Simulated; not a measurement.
# SrHfN2: one candidate structure, part 2 of 2

Where does SrHfN2 go from the start given, structure listed in a database for this formula (R-3m, No. 166)?

DFT r2SCAN, scalar-relativistic, plane waves, PAW. Earlier steps stand in the parts before.

## Step 4: Changed: dispersion d3bj

Input file input.yaml:

```yaml
crystal:
  lattice:
    - [1.6704121769, 0.96441292, 5.904688849]
    - [-1.6704121769, 0.96441292, 5.904688849]
    - [0.0, -1.92882584, 5.904688849]
  atoms:
    - { symbol: Sr, position: [0.0, 0.0, 0.0] }
    - { symbol: Hf, position: [0.5, 0.5, 0.5] }
    - { symbol: "N", position: [0.2328085696, 0.2328085696, 0.2328085696] }
    - { symbol: "N", position: [0.7671914304, 0.7671914304, 0.7671914304] }
basis:
  ecutwfc: 500
kpoints:
  mp_grid: { grid: [12, 12, 12] }
hamiltonian:
  xc: r2scan
  dispersion: d3bj
scf:
  occupations: { method: gaussian, width: 0.02 }
output:
  forces: true
  eigenvalues: true
  stress: true
```

Command:

```console
> dft run input.yaml --threads 1 --pin off --max-ram 2560MiB --backend cpu --events-out ev --progress --plain --runs-dir out
```

Standard output, shortened:

```text
Warning: the engine holds no damping parameters fitted to this dispersion correction and functional, so the run takes those fitted to r2scan beside the three-body term, which d3bj leaves out (hamiltonian.dispersion, under Limitations)
Warning: RAYON_NUM_THREADS=1 ignored (pool sized by the plan → 1); use --threads N
[...]
Pseudopotentials: kind: paw
Pseudopotential: Sr, paw, valence charge 10, recommended cutoff 500 eV (meta_gga), Sr.paw
Pseudopotential: Hf, paw, valence charge 26, recommended cutoff 500 eV (meta_gga), Hf.paw
Pseudopotential: N, paw, valence charge 5, recommended cutoff 500 eV (meta_gga), N.paw
Functional definition: r2SCAN
[...]
Crystal: 4 atoms, lattice volume = 57.074 Å³
Basis set: ecut = 500 eV, 1425 PW (Γ), FFT grids on a1−a3, a2−a3, a3, exchange–correlation on 100×100×192 points (64 copies of the dense FFT grid, shifted against one another)
Bands: 28, of which v1, the nominal top of the filled ones, is band 23 counted from 1 (22 counted from 0)
Symmetry: 12 space group operations
Space group: R-3m (ITA 166), of the structure as read, at distance tolerance 3.9e-5 Å
k-points: 189 of 1728
[...]
SCF iter   1: F=—  HF=-20064.689782 eV  |F-HF|=—  |Δ(HF+E_count)|=         —  Δρ=9.99e-3  dr2=6.21e-2  dr2_τ=2.25e-1  ethr=1.77e-3  ⟨swp⟩=8.1  Hψ=26521  notcnv=0
[...]
SCF iter   8: F=-20064.805251 eV  HF=-20064.805251 eV  |F-HF|=6.11e-8  |Δ(HF+E_count)|=   1.04e-7  Δρ=1.10e-5  dr2=8.54e-8  dr2_τ=1.50e-9  ethr=2.17e-10  ⟨swp⟩=3.6  Hψ=20838  notcnv=0
[...]
SCF converged after 8 iterations
Free energy (F): -20064.805251 eV
[...]
E sigma→0 (E₀):  -20064.805251 eV
Fermi energy:    14.717363 eV
[...]
--- Forces (eV/Å), atoms counted from 1 ---
  atom   1  Sr     0.00000000     0.00000000     0.00000000
  atom   2  Hf     0.00000000     0.00000000    -0.00000000
  atom   3  N      0.00000000     0.00000000    -0.00016435
  atom   4  N      0.00000000    -0.00000000     0.00016435
[...]
--- Stress (GPa, compression-positive) ---
       -1.707173       0.000000       0.000000
        0.000000      -1.707173      -0.000000
        0.000000      -0.000000      -1.767416
  P = ⅓ Tr σ = -1.7273 GPa (-17.273 kbar)
--- Band table (eV; the first three rows and the last of 189) ---
[... band rows left out ...]
[...]
```

Wall time 45 s (1 thread of Arm Neoverse V1, shared host); peak memory 0.67 GiB.

```csv
run,ending,energy change,pressure (GPa),gap (eV),force (eV/Å),cycles,time
step 3,converged,0,0.0,0.63,0.00,-,3.7 min
variant,converged,-150.9 meV/atom (offset of the dispersion model),-1.7,0.63,0.00,8,45 s
```

Changing the dispersion term moves the energy by -150.9 meV/atom, and the pressure goes from 0.0 to -1.7 GPa. The dispersion term adds attraction between atoms and pulls the pressure down.

## Step 5: Results

This closing draws on all 2 parts. Changes of volume or cell count from the first structure of part 1.

Formation energies count from the elements, computed with the same settings in runs not shown here.

```
                          quantity                                                                        value
               cell (conventional)  a = 3.341 Å, b = 3.341 Å, c = 17.714 Å, α = 90.00°, β = 90.00°, γ = 120.00°
                       space group                                                               R-3m (No. 166)
                            volume                                                                14.27 Å³/atom
                   gap on the mesh                                                                      0.63 eV
formation energy from the elements                                                               -1.600 eV/atom
```

In words: The space group stayed R-3m, and from the first guess the volume went from 14.45 to 14.27 Å³/atom. With -1.60 eV/atom it lies under the elements, which doesn't yet make it stable against other compounds of them. These runs have no spin-orbit coupling; with Hf it would split and shift bands.

These are semilocal Kohn-Sham gaps, which aren't the measured quantity. Such gaps usually fall short of the measured ones.
